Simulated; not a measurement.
# TiCo3: straining the crystal, biaxial strain in the a-b plane

A series on TiCo3: biaxial strain in the a-b plane, -2 to +2 %; the length and tilt of c and the atoms relax. Wanted: energy, stress and any gap along the series.

Computed with an electronic-structure code (DFT r2SCAN, scalar-relativistic, plane waves, PAW, unless a step's input says otherwise).

2 further runs of the same task are left out: 2 set aside as unsound or not needed.

## Step 1: Starting point

The structure is cubic, space group Pm-3m (No. 221). The conventional cell has a = 3.587 Å, b = 3.587 Å, c = 3.587 Å, α = 90.00°, β = 90.00°, γ = 90.00°. Around Ti (site symmetry m-3m) lie 12 Co at 2.54 Å. Around Co (site symmetry 4/mmm) lie 4 Ti at 2.54 Å and 8 Co at 2.54 Å.

Coordinates:

```
Ti Co
1.0
     3.58720    0.00000    0.00000
     0.00000    3.58720    0.00000
     0.00000    0.00000    3.58720
Ti Co
1 3
Cartesian
  0.0000 0.0000 0.0000
  0.0000 1.7936 1.7936
  1.7936 0.0000 1.7936
  1.7936 1.7936 0.0000
```

It is the result of an earlier relaxation at this level (volume 11.54 Å³/atom; gap on the mesh: none (metal), site moments up to 1.3 μB).

## Step 2: The unstrained reference

input.yaml

```yaml
crystal:
  lattice:
    - [3.5872010084, 0.0, 0.0]
    - [0.0, 3.5872010084, 0.0]
    - [0.0, 0.0, 3.5872010084]
  atoms:
    - { symbol: Ti, position: [0.0, 0.0, 0.0], spin: -0.7 }
    - { symbol: Co, position: [0.0, 0.5, 0.5], spin: 1.46 }
    - { symbol: Co, position: [0.5, 0.0, 0.5], spin: 1.46 }
    - { symbol: Co, position: [0.5, 0.5, 0.0], spin: 1.46 }
basis:
  ecutwfc: 500
kpoints:
  mp_grid: { grid: [14, 14, 14] }
hamiltonian:
  xc: r2scan
scf:
  occupations: { method: gaussian, width: 0.1 }
output:
  forces: true
  stress: true
  eigenvalues: true
  populations: true
magnetization:
  spin_polarized: true
```

Started as:

```
> dft run input.yaml --threads 1 --pin off --max-ram 2560MiB --backend cpu --events-out ev --progress --plain --runs-dir out
```

The log of the run (excerpt; [...] marks lines left out):

```text
Warning: RAYON_NUM_THREADS=1 ignored (pool sized by the plan → 1); use --threads N
[...]
Pseudopotentials: kind: paw
Pseudopotential: Ti, paw, valence charge 12, recommended cutoff 500 eV (meta_gga), Ti.paw
Pseudopotential: Co, paw, valence charge 17, recommended cutoff 500 eV (meta_gga), Co.paw
Functional definition: r2SCAN
[...]
Crystal: 4 atoms, lattice volume = 46.160 Å³
Basis set: ecut = 500 eV, 1189 PW (Γ), exchange–correlation on 108×108×108 points (64 copies of the dense FFT grid, shifted against one another)
Bands: 41, of which v1, the nominal top of the filled ones, is band 32 counted from 1 (31 counted from 0)
Symmetry: 48 space group operations
[...]
Fermi energy:    18.387349 eV
[...]
--- Forces (eV/Å), atoms counted from 1 ---
  atom   1  Ti    -0.00000000    -0.00000000    -0.00000000
  atom   2  Co     0.00000000    -0.00000000     0.00000000
  atom   3  Co    -0.00000000    -0.00000000    -0.00000000
  atom   4  Co    -0.00000000    -0.00000000     0.00000000
[...]
--- Stress (GPa, compression-positive) ---
       -0.245588      -0.000000       0.000000
        0.000000      -0.245588       0.000000
        0.000000       0.000000      -0.245588
  P = ⅓ Tr σ = -0.2456 GPa (-2.456 kbar)
--- Band table (eV; the first three rows and the last of 240) ---
[...]
--- Löwdin populations: 4 sites ---
  site symbol       q [e]    m [muB]
     0     Ti     11.8842    -0.9065
     1     Co     16.7674     1.3204
     2     Co     16.7674     1.3204
     3     Co     16.7674     1.3204
  spilling = 0.012913 (of n_electrons = 63.000000)
```

Wall time 42 s (1 thread of AMD EPYC 9R45 (Zen 5), shared host); peak memory 0.85 GiB.

By site:

```
atom  moment in the atom's sphere (μB)  Löwdin electrons
 Ti1                             -0.64             11.88
 Co2                              1.32             16.77
 Co3                              1.32             16.77
 Co4                              1.32             16.77
```

The Löwdin counts miss 0.81 of the 63 electrons, which the atomic orbitals do not span, so they are no charges.

The crystal is set up in a cell of 4 atoms whose axes suit the strains; its energy is the zero of the series.

## Step 3: At -1.0 %

input.yaml, as its differences from that of step 2:

```diff
@@ -2,5 +2,5 @@
   lattice:
-    - [3.5872010084, 0.0, 0.0]
-    - [0.0, 3.5872010084, 0.0]
-    - [0.0, 0.0, 3.5872010084]
+    - [3.5513289983, 0.0, 0.0]
+    - [0.0, 3.5513289983, 0.0]
+    - [0.0, 0.0, 3.6087242145]
   atoms:
@@ -25 +25,6 @@
   spin_polarized: true
+relax:
+  adjacent_minimum: "off"
+  f_tol: 0.008
+  max_steps: 40
+  cell: { stress_tol: 0.015, fix: [a, b, gamma] }
```

Started as:

```
> dft run input.yaml --threads 1 --pin off --max-ram 2560MiB --backend cpu --events-out ev --progress --plain --runs-dir out
```

The log of the run:

```text
Warning: RAYON_NUM_THREADS=1 ignored (pool sized by the plan → 1); use --threads N
Engine: dft, x86_64-unknown-linux-gnu
[... 4 set-up lines as earlier in the session ...]
  parameter k0 = 0.174
  parameter k1 = 0.065
  parameter a1 = 4.9479
  exchange = r2scan_x(k0 = k0, k1 = k1, a1 = a1)
  correlation = r2scan_c
Crystal: 4 atoms, lattice volume = 45.513 Å³
Basis set: ecut = 500 eV, 1173 PW (Γ), exchange–correlation on 108×108×108 points (64 copies of the dense FFT grid, shifted against one another)
Bands: 41, of which v1, the nominal top of the filled ones, is band 32 counted from 1 (31 counted from 0)
Symmetry: 16 space group operations
Space group: P4/mmm (ITA 123), of the structure as read, at distance tolerance 3.6e-5 Å
Magnetic group: BNS 123.339 (UNI 999), of the structure as read, at distance tolerance 3.6e-5 Å
k-points: 288 of 2744
Non-local potential: Ti, projectors of the file, l = 0: 3, l = 1: 2, l = 2: 3, l = 3: 1
Non-local potential: Co, projectors of the file, l = 0: 3, l = 1: 2, l = 2: 3, l = 3: 1
PAW form: soft (Blöchl's): semilocal exchange-correlation on the pseudo side does not see the compensation charge
PAW frozen core: Ti, regenerated for the run's functional (the file was generated under x = pbe(κ = 0.804, μ = 0.2195149727645171), c = pbe(β = 0.06672455060314922))
PAW frozen core: Co, regenerated for the run's functional (the file was generated under x = pbe(κ = 0.804, μ = 0.2195149727645171), c = pbe(β = 0.06672455060314922))
PAW one-centre angular grid: Ti, 590 points (default); XC on 160 Gauss nodes
PAW one-centre angular grid: Co, 590 points (default); XC on 160 Gauss nodes
Initial density: superposition of atomic densities (chi_scale 0.1, normalization cell)
Starting moments: Σ|m| = 5.08 μB on 4 of 4 sites
Initial wavefunctions: pseudopotential atomic-orbital guess
Functional: x = r2scan, c = r2scan; τ floored in thin density (d = 2e-4 eV/Å³)
SCF iter   1: F=—  HF=-17897.978065 eV  |F-HF|=—  |Δ(HF+E_count)|=         —  Δρ=6.63e-2 (↑4.52e-2 ↓6.63e-2)  dr2=3.45e0  dr2_τ=2.91e-2  dr2_m=9.17e-2  M=3.091 μB ∫|m|=4.698 μB  β_m=1.00  ethr=3.10e-3  ⟨swp⟩=5.5  Hψ=72739  notcnv=0
Mixer restart at iter 1: flushing history
preconditioner: auto → Kerker (q_TF=auto, 2.880 Å⁻¹)  [metal: Δε(μ)=0.002 eV  Ē_g=6.370 eV  σ=0.100 eV  W_gap=0.01  n_scr=18 (ndim 8)  ℏωp=30.6 eV  f_vac=0.000  D(μ)=3.77/eV (n_scr^D=32)]
spin=Collinear: Kerker preconditioning applied to the charge; magnetization (m = ρ↑ − ρ↓) channel mixes plain (no charge-response kernel on spin).
SCF iter   2: F=—  HF=-17897.158108 eV  |F-HF|=—  |Δ(HF+E_count)|=   8.20e-1  Δρ=2.53e-2 (↑2.05e-2 ↓2.53e-2)  dr2=8.70e-1  dr2_τ=2.16e-2  dr2_m=2.36e-2  M=2.949 μB ∫|m|=4.926 μB  β_m=1.00  ethr=3.10e-3  ⟨swp⟩=2.6  Hψ=41004  notcnv=0  defer=965  κ⁻¹=1.0e0(r=1)
SCF iter   3: F=—  HF=-17898.122402 eV  |F-HF|=—  |Δ(HF+E_count)|=   9.64e-1  Δρ=1.74e-2 (↑1.71e-2 ↓1.74e-2)  dr2=5.62e-1  dr2_τ=1.62e-3  dr2_m=2.67e-3  M=2.916 μB ∫|m|=5.016 μB  β_m=1.00  ethr=1.38e-3  ⟨swp⟩=2.2  Hψ=29259  notcnv=0  defer=969  κ⁻¹=3.4e-2(r=2)
SCF iter   4: F=—  HF=-17899.360237 eV  |F-HF|=—  |Δ(HF+E_count)|=    1.24e0  Δρ=1.11e-2 (↑9.18e-3 ↓1.11e-2)  dr2=2.12e-1  dr2_τ=4.04e-4  dr2_m=2.62e-3  M=2.834 μB ∫|m|=5.033 μB  β_m=1.00  ethr=8.92e-4  ⟨swp⟩=3.0  Hψ=41519  notcnv=0  defer=971  κ⁻¹=1.2e-2(r=3)
SCF iter   5: F=—  HF=-17899.675855 eV  |F-HF|=—  |Δ(HF+E_count)|=         —  Δρ=6.08e-3 (↑6.08e-3 ↓5.22e-3)  dr2=5.24e-2  dr2_τ=6.71e-4  dr2_m=1.38e-3  M=2.783 μB ∫|m|=5.023 μB  β_m=1.00  ethr=3.37e-4  ⟨swp⟩=2.2  Hψ=40628  notcnv=0  defer=981
Mixer restart at iter 5: flushing history
SCF iter   6: F=—  HF=-17899.679951 eV  |F-HF|=—  |Δ(HF+E_count)|=   4.10e-3  Δρ=4.63e-3 (↑4.63e-3 ↓4.36e-3)  dr2=3.35e-2  dr2_τ=3.04e-4  dr2_m=3.09e-4  M=2.780 μB ∫|m|=5.050 μB  β_m=1.00  ethr=8.32e-5  ⟨swp⟩=2.0  Hψ=28300  notcnv=0  defer=980  κ⁻¹=1.0e0(r=1)
SCF iter   7: F=—  HF=-17899.690375 eV  |F-HF|=—  |Δ(HF+E_count)|=   1.04e-2  Δρ=2.18e-3 (↑2.14e-3 ↓2.18e-3)  dr2=4.33e-3  dr2_τ=5.68e-5  dr2_m=3.61e-5  M=2.779 μB ∫|m|=5.118 μB  β_m=1.00  ethr=5.32e-5  ⟨swp⟩=2.0  Hψ=38762  notcnv=0  defer=980  κ⁻¹=1.7e-2(r=2)
SCF iter   8: F=—  HF=-17899.692636 eV  |F-HF|=—  |Δ(HF+E_count)|=   2.26e-3  Δρ=2.14e-3 (↑1.88e-3 ↓2.14e-3)  dr2=3.47e-3  dr2_τ=7.54e-5  dr2_m=2.08e-5  M=2.781 μB ∫|m|=5.113 μB  β_m=1.00  ethr=6.88e-6  ⟨swp⟩=1.0  Hψ=23712  notcnv=0  defer=980  κ⁻¹=1.3e-3(r=3)
SCF iter   9: F=—  HF=-17899.696311 eV  |F-HF|=—  |Δ(HF+E_count)|=   3.68e-3  Δρ=9.64e-4 (↑9.64e-4 ↓6.78e-4)  dr2=5.41e-4  dr2_τ=1.94e-5  dr2_m=3.33e-5  M=2.786 μB ∫|m|=5.119 μB  β_m=1.00  ethr=5.50e-6  ⟨swp⟩=2.0  Hψ=46252  notcnv=0  defer=980  κ⁻¹=3.4e-4(r=4)
SCF iter  10: F=—  HF=-17899.696847 eV  |F-HF|=—  |Δ(HF+E_count)|=   5.36e-4  Δρ=6.22e-4 (↑6.22e-4 ↓5.62e-4)  dr2=2.37e-4  dr2_τ=5.31e-6  dr2_m=4.07e-6  M=2.785 μB ∫|m|=5.124 μB  β_m=1.00  ethr=8.59e-7  ⟨swp⟩=1.5  Hψ=25762  notcnv=0  defer=980  κ⁻¹=3.0e-4(r=5)
SCF iter  11: F=—  HF=-17899.697379 eV  |F-HF|=—  |Δ(HF+E_count)|=   5.31e-4  Δρ=4.24e-4 (↑3.29e-4 ↓4.24e-4)  dr2=1.13e-4  dr2_τ=1.29e-6  dr2_m=3.32e-6  M=2.785 μB ∫|m|=5.124 μB  β_m=1.00  ethr=3.76e-7  ⟨swp⟩=2.0  Hψ=36724  notcnv=0  defer=980  κ⁻¹=2.8e-4(r=6)
SCF iter  12: F=—  HF=-17899.697564 eV  |F-HF|=—  |Δ(HF+E_count)|=   1.85e-4  Δρ=2.26e-4 (↑1.42e-4 ↓2.26e-4)  dr2=2.60e-5  dr2_τ=3.53e-7  dr2_m=2.48e-6  M=2.784 μB ∫|m|=5.123 μB  β_m=1.00  ethr=1.80e-7  ⟨swp⟩=2.0  Hψ=41790  notcnv=0  defer=980  κ⁻¹=9.4e-5(r=7)
SCF iter  13: F=—  HF=-17899.697595 eV  |F-HF|=—  |Δ(HF+E_count)|=   3.15e-5  Δρ=1.24e-4 (↑9.73e-5 ↓1.24e-4)  dr2=8.38e-6  dr2_τ=1.39e-7  dr2_m=3.25e-7  M=2.785 μB ∫|m|=5.120 μB  β_m=1.00  ethr=4.13e-8  ⟨swp⟩=2.0  Hψ=34919  notcnv=0  defer=980  κ⁻¹=1.4e-5(r=8)
SCF iter  14: F=—  HF=-17899.697616 eV  |F-HF|=—  |Δ(HF+E_count)|=   2.11e-5  Δρ=1.01e-4 (↑7.67e-5 ↓1.01e-4)  dr2=6.59e-6  dr2_τ=7.94e-8  dr2_m=2.00e-7  M=2.785 μB ∫|m|=5.120 μB  β_m=1.00  ethr=1.33e-8  ⟨swp⟩=2.0  Hψ=37434  notcnv=0  defer=980  κ⁻¹=7.3e-6(r=8)
SCF iter  15: F=—  HF=-17899.697625 eV  |F-HF|=—  |Δ(HF+E_count)|=   8.69e-6  Δρ=6.43e-5 (↑4.41e-5 ↓6.43e-5)  dr2=2.24e-6  dr2_τ=2.19e-8  dr2_m=1.19e-7  M=2.785 μB ∫|m|=5.121 μB  β_m=1.00  ethr=1.05e-8  ⟨swp⟩=2.0  Hψ=41771  notcnv=0  defer=980  κ⁻¹=5.9e-5(r=8)
SCF iter  16: F=—  HF=-17899.697628 eV  |F-HF|=—  |Δ(HF+E_count)|=   2.82e-6  Δρ=4.18e-5 (↑2.88e-5 ↓4.18e-5)  dr2=7.34e-7  dr2_τ=1.08e-8  dr2_m=6.45e-8  M=2.785 μB ∫|m|=5.121 μB  β_m=1.00  ethr=3.56e-9  ⟨swp⟩=2.0  Hψ=35317  notcnv=0  defer=980  κ⁻¹=1.0e-5(r=8)
SCF iter  17: F=—  HF=-17899.697630 eV  |F-HF|=—  |Δ(HF+E_count)|=   2.55e-6  Δρ=2.46e-5 (↑1.70e-5 ↓2.46e-5)  dr2=2.22e-7  dr2_τ=2.77e-9  dr2_m=1.74e-8  M=2.785 μB ∫|m|=5.120 μB  β_m=1.00  ethr=1.16e-9  ⟨swp⟩=2.0  Hψ=42000  notcnv=0  defer=980  κ⁻¹=2.2e-4(r=8)
SCF iter  18: F=—  HF=-17899.697631 eV  |F-HF|=—  |Δ(HF+E_count)|=   3.07e-7  Δρ=2.16e-5 (↑1.47e-5 ↓2.16e-5)  dr2=1.71e-7  dr2_τ=1.97e-9  dr2_m=1.13e-8  M=2.785 μB ∫|m|=5.120 μB  β_m=1.00  ethr=3.52e-10  ⟨swp⟩=2.3  Hψ=32398  notcnv=0  defer=980  κ⁻¹=3.8e-5(r=8)
SCF iter  19: F=—  HF=-17899.697631 eV  |F-HF|=—  |Δ(HF+E_count)|=   9.09e-7  Δρ=7.04e-6 (↑5.97e-6 ↓7.04e-6)  dr2=2.14e-8  dr2_τ=5.95e-10  dr2_m=1.31e-9  M=2.785 μB ∫|m|=5.121 μB  β_m=1.00  ethr=2.72e-10  ⟨swp⟩=2.2  Hψ=42142  notcnv=0  defer=980  κ⁻¹=1.3e-5(r=8)
SCF iter  20: F=—  HF=-17899.697632 eV  |F-HF|=—  |Δ(HF+E_count)|=   5.75e-8  Δρ=4.62e-6 (↑3.46e-6 ↓4.62e-6)  dr2=1.20e-8  dr2_τ=1.93e-10  dr2_m=4.46e-10  M=2.785 μB ∫|m|=5.121 μB  β_m=1.00  ethr=3.39e-11  ⟨swp⟩=2.0  Hψ=41943  notcnv=0  defer=980  κ⁻¹=6.9e-5(r=8)
SCF iter  21: F=—  HF=-17899.697632 eV  |F-HF|=—  |Δ(HF+E_count)|=   5.09e-8  Δρ=3.31e-6 (↑2.12e-6 ↓3.31e-6)  dr2=3.58e-9  dr2_τ=7.58e-11  dr2_m=6.08e-10  M=2.785 μB ∫|m|=5.121 μB  β_m=1.00  ethr=1.90e-11  ⟨swp⟩=2.0  Hψ=39895  notcnv=0  defer=980  κ⁻¹=5.7e-5(r=8)
SCF iter  22: F=-17899.697632 eV  HF=-17899.697632 eV  |F-HF|=3.98e-8  |Δ(HF+E_count)|=   3.38e-8  Δρ=7.78e-6 (↑4.09e-6 ↓7.78e-6)  dr2=5.40e-8  dr2_τ=2.14e-10  dr2_m=1.96e-9  M=2.785 μB ∫|m|=5.120 μB  ethr=5.68e-12  ⟨swp⟩=7.2  Hψ=80995  notcnv=0
SCF 1 converged in 22 iterations: F = -17899.697632 eV  dr2 = 5.40e-8
relax step   1: F+E_penalty+E_count = -17899.69763160 eV  Δ(F+E_penalty+E_count) = +0.000e0 eV  max|allowed force component| = 1.043e-28 eV/Å  Δτ_max = 0.0000 Å  P = +2.745 GPa  Ω = 45.513 Å³  fix = [a, b, gamma]  reactions: a +2.996, b +2.996 GPa  (22 SCF iters, dr2 threshold 1.00e-7 eV, accepted)
[... from here on, the SCF cycles and remarks between the steps are left out ...]
relax step   2: F+E_penalty+E_count = -17899.69950477 eV  Δ(F+E_penalty+E_count) = -1.873e-3 eV  max|allowed force component| = 5.404e-29 eV/Å  Δτ_max = 0.0000 Å  P = +1.930 GPa  Ω = 45.694 Å³  energy of the carried Pulay correction = -1.355e-4 eV  fix = [a, b, gamma]  reactions: a +2.231, b +2.231 GPa  (14 SCF iters, dr2 threshold 4.00e-7 eV, accepted)
relax step   3: F+E_penalty+E_count = -17899.70043827 eV  Δ(F+E_penalty+E_count) = -9.335e-4 eV  max|allowed force component| = 3.297e-28 eV/Å  Δτ_max = 0.0000 Å  P = +0.798 GPa  Ω = 45.955 Å³  energy of the carried Pulay correction = -3.304e-4 eV  fix = [a, b, gamma]  reactions: a +1.162, b +1.162 GPa  (16 SCF iters, dr2 threshold 4.00e-7 eV, accepted)
relax step   4: F+E_penalty+E_count = -17899.70043105 eV  Δ(F+E_penalty+E_count) = +7.219e-6 eV  max|allowed force component| = 9.723e-29 eV/Å  Δτ_max = 0.0000 Å  P = +0.737 GPa  Ω = 45.969 Å³  energy of the carried Pulay correction = -3.410e-4 eV  fix = [a, b, gamma]  reactions: a +1.105, b +1.105 GPa  (13 SCF iters, dr2 threshold 1.19e-8 eV, accepted)
relax step   5: F+E_penalty+E_count = -17899.70078658 eV  Δ(F+E_penalty+E_count) = -3.555e-4 eV  max|allowed force component| = 1.233e-28 eV/Å  Δτ_max = 0.0000 Å  P = +0.746 GPa  Ω = 45.969 Å³  fix = [a, b, gamma]  reactions: a +1.111, b +1.111 GPa  stress off target by 1.60e-2 GPa on what of the cell is left free  SCF on the basis re-selected at this cell (its energy is not comparable with the rows above)  (20 SCF iters)
relax step   6: F+E_penalty+E_count = -17899.70078414 eV  Δ(F+E_penalty+E_count) = +2.432e-6 eV  max|allowed force component| = 1.284e-28 eV/Å  Δτ_max = 0.0000 Å  P = +0.731 GPa  Ω = 45.973 Å³  energy of the carried Pulay correction = -2.603e-6 eV  fix = [a, b, gamma]  reactions: a +1.097, b +1.097 GPa  (12 SCF iters, dr2 threshold 6.40e-10 eV, accepted)
relax step   7: F+E_penalty+E_count = -17899.70078656 eV  Δ(F+E_penalty+E_count) = -2.411e-6 eV  max|allowed force component| = 1.024e-28 eV/Å  Δτ_max = 0.0000 Å  P = +0.731 GPa  Ω = 45.973 Å³  fix = [a, b, gamma]  reactions: a +1.097, b +1.097 GPa  stress off target by 1.31e-4 GPa on what of the cell is left free  SCF on the basis re-selected at this cell (its energy is not comparable with the rows above)  (22 SCF iters)
basis re-selected at this cell: Δ(F+E_penalty+E_count) = -2.411e-6 eV, ΔP = -0.000 GPa vs the last step (what re-selecting the basis moved, of the pressure what is left beyond the Pulay correction that the steps carried, after the strain that the cell walked since its last selection, with what the two solves' SCF thresholds leave and, on support functions, any second-order correction that the steps lacked; it is no measure of the basis error at this ecutwfc). This SCF's stress stands 1.31e-4 GPa from its target on what of the cell is left free (relax.cell.stress_tol is 1.50e-2 GPa) and its largest allowed force component is 1.02e-28 eV/Å (relax.f_tol is 8.00e-3 eV/Å): within both
SCF converged after 22 iterations
Stability not checked: this state was not tested for a lower state beside it, because the mixer in use, unlike msr1, does not test its closes by its own steps (another_mixer; see scf.mixing.algorithm and scf.lower_state_search)
Magnetization: 2.7981 μB (32.8990 up, 30.1010 down)
Absolute magnetization: 5.1760 μB (∫|ρ↑−ρ↓|, with the PAW one-centre terms)
Spin contamination: 0.4615 ħ² per cell (⟨S²⟩ above its minimum at these occupations)
Per-site moments (μB) at R_I (Å): [(-0.6231101482180015, 1.0358571369804732), (1.3724863196034, 1.0358571369804732), (1.3724863196033996, 1.0358571369804732), (1.1956721729440583, 1.0358571369804732)]
Free energy (F): -17899.700787 eV
Harris-Foulkes:  -17899.700787 eV  (|F-HF|=3.64e-12)
Internal energy: -17899.683707 eV  (E = F + TS)
E sigma→0 (E₀):  -17899.692247 eV
Entropy (-TS):   -0.017079 eV (-4.270 meV/atom)
Fermi energy:    18.470460 eV
--- Per-component energies (eV) ---
  E_band       = -927.451947
  E_kinetic    = 1645.236434
  E_local      = -9515.708478  (includes V_loc(G=0)·N_el)
  E_nonlocal   = 1374.050159
  E_hartree    = 4024.539837
  E_xc         = -568.860758
  E_vxc        = -827.437717  (∫ρ·V_xc dr)
  E_paw        = -5629.703585  (= ΣΔE_a)
  E_vpaw       = -1706.448855  (= ΣTr[D̂ρ^β])
  E_aug_tail   = 0.000210  (compensation charges beyond the density's cutoff)
  E_vtau       = 53.776597  (kinetic-family band-sum trace: ∫τ·v_τ [+ j·A + Jᵃ·Aᵃ] dr)
  E_ewald      = -9228.098449
  E_core_change = -1.139076  (= ΣΔE_core)
  E_smearing   = -0.017079  (= −TS)
  E_closure    = -0.000000  (closes the sum)
  Σ components = -17899.700787   (vs F -17899.700787, Δ=0.00e0)
--- Forces (eV/Å), atoms counted from 1 ---
  atom   1  Ti    -0.00000000     0.00000000     0.00000000
  atom   2  Co     0.00000000     0.00000000     0.00000000
  atom   3  Co    -0.00000000     0.00000000     0.00000000
  atom   4  Co    -0.00000000    -0.00000000     0.00000000
  max |Σ_I F_I| component: 2.45e-29 eV/Å
--- Stress (GPa, compression-positive) ---
        1.096887       0.000000       0.000000
        0.000000       1.096887       0.000000
        0.000000       0.000000      -0.000131
  P = ⅓ Tr σ = 0.7312 GPa (7.312 kbar)
--- Band table (eV; the first three rows and the last of 576) ---
  k-point 0 ↑: bands = ["-81.3405", "-81.3083", "-81.0452", "-43.2674", "-43.2674", "-43.1135", "-43.0932", "-43.0932", "-43.0496", "-42.8591", "-42.8591", "-42.8370", "-40.2831", "-15.4990", "-15.4881", "-15.4881", "9.7160", "13.0203", "13.1546", "13.2692", "13.9344", "13.9344", "13.9353", "16.0095", "16.0844", "16.0844", "16.6260", "16.7559", "17.1676", "17.7472", "17.7472", "17.7485", "20.3545", "20.4799", "21.0156", "21.6112", "21.6112", "21.7806", "21.7806", "21.9237", "29.3196"]
[... 3 lines left out ...]
--- Relaxed structure (5 steps of the walk, 5 accepted, 2 SCFs on fresh bases) ---
  F+E_penalty+E_count = -17899.70078656 eV   max|allowed force component| = 1.024e-28 eV/Å   (the final SCF, on the basis selected at the relaxed cell)
  cell:  # Å, volume = 45.9730 Å³
    - [3.5513289983, 0.0, 0.0]
    - [0.0, 3.5513289983, 0.0]
    - [0.0, 0.0, 3.645193892086411]
  atoms:
    - { symbol: Ti, position: [-1.40675534096434e-38, -1.655006256287258e-39, 0.0] }
    - { symbol: Co, position: [3.8892647494402043e-38, 0.5, 0.5] }
    - { symbol: Co, position: [0.5, -1.6550062809487733e-39, 0.5] }
    - { symbol: Co, position: [0.5, 0.5, 0.0] }
--- Löwdin populations: 4 sites ---
  site symbol       q [e]    m [muB]
     0     Ti     11.8865    -0.8887
     1     Co     16.7534     1.3742
     2     Co     16.7534     1.3742
     3     Co     16.7942     1.2019
  spilling = 0.012896 (of n_electrons = 63.000000)
```

It took 9 min on 1 thread of AMD EPYC 9R45 (Zen 5), shared host; peak memory 1.3 GiB.

The steps of the relaxation:

| step | energy from step 1 (eV/cell) | largest force component (eV/Å) | pressure (GPa) | volume (Å³) |
| --- | --- | --- | --- | --- |
| 1 | 0.0000 | 0.0000 | 2.75 | 45.51 |
| 2 | -0.0019 | 0.0000 | 1.93 | 45.69 |
| 3 | -0.0028 | 0.0000 | 0.80 | 45.96 |
| 4 | -0.0028 | 0.0000 | 0.74 | 45.97 |
| 5 | -0.0032 | 0.0000 | 0.75 | 45.97 |
| 6 | -0.0032 | 0.0000 | 0.73 | 45.97 |
| 7 | -0.0032 | 0.0000 | 0.73 | 45.97 |

Step 1 is the start. Steps 5, 7 each repeat the geometry before them on a plane-wave basis chosen anew, so the energy can jump there without any move.

|  | before | after | change |
| --- | --- | --- | --- |
| a (Å) | 3.551 | 3.551 | 0.0 % |
| b (Å) | 3.551 | 3.551 | 0.0 % |
| c (Å) | 3.609 | 3.645 | +1.0 % |
| volume (Å³/atom) | 11.38 | 11.49 | +1.0 % |
| shortest distance (Å) | 2.511 | 2.511 | 0.0 % |
| space group (0.01 Å) | P4/mmm | P4/mmm | same |

Forces and stress were held to the start's 16 operations: a distortion of lower symmetry was not tested.

Site by site:

```
atom  moment in the atom's sphere (μB)  Löwdin electrons
 Ti1                             -0.62             11.89
 Co2                              1.37             16.75
 Co3                              1.37             16.75
 Co4                              1.20             16.79
```

The Löwdin counts miss 0.81 of the 63 electrons, which the atomic orbitals do not span, so they are no charges.

The free axes start from a guess of their response, and the strained ones are held. Atoms start from the nearest strain of the same sign that is done.

(Continued in part 2 of 4.)
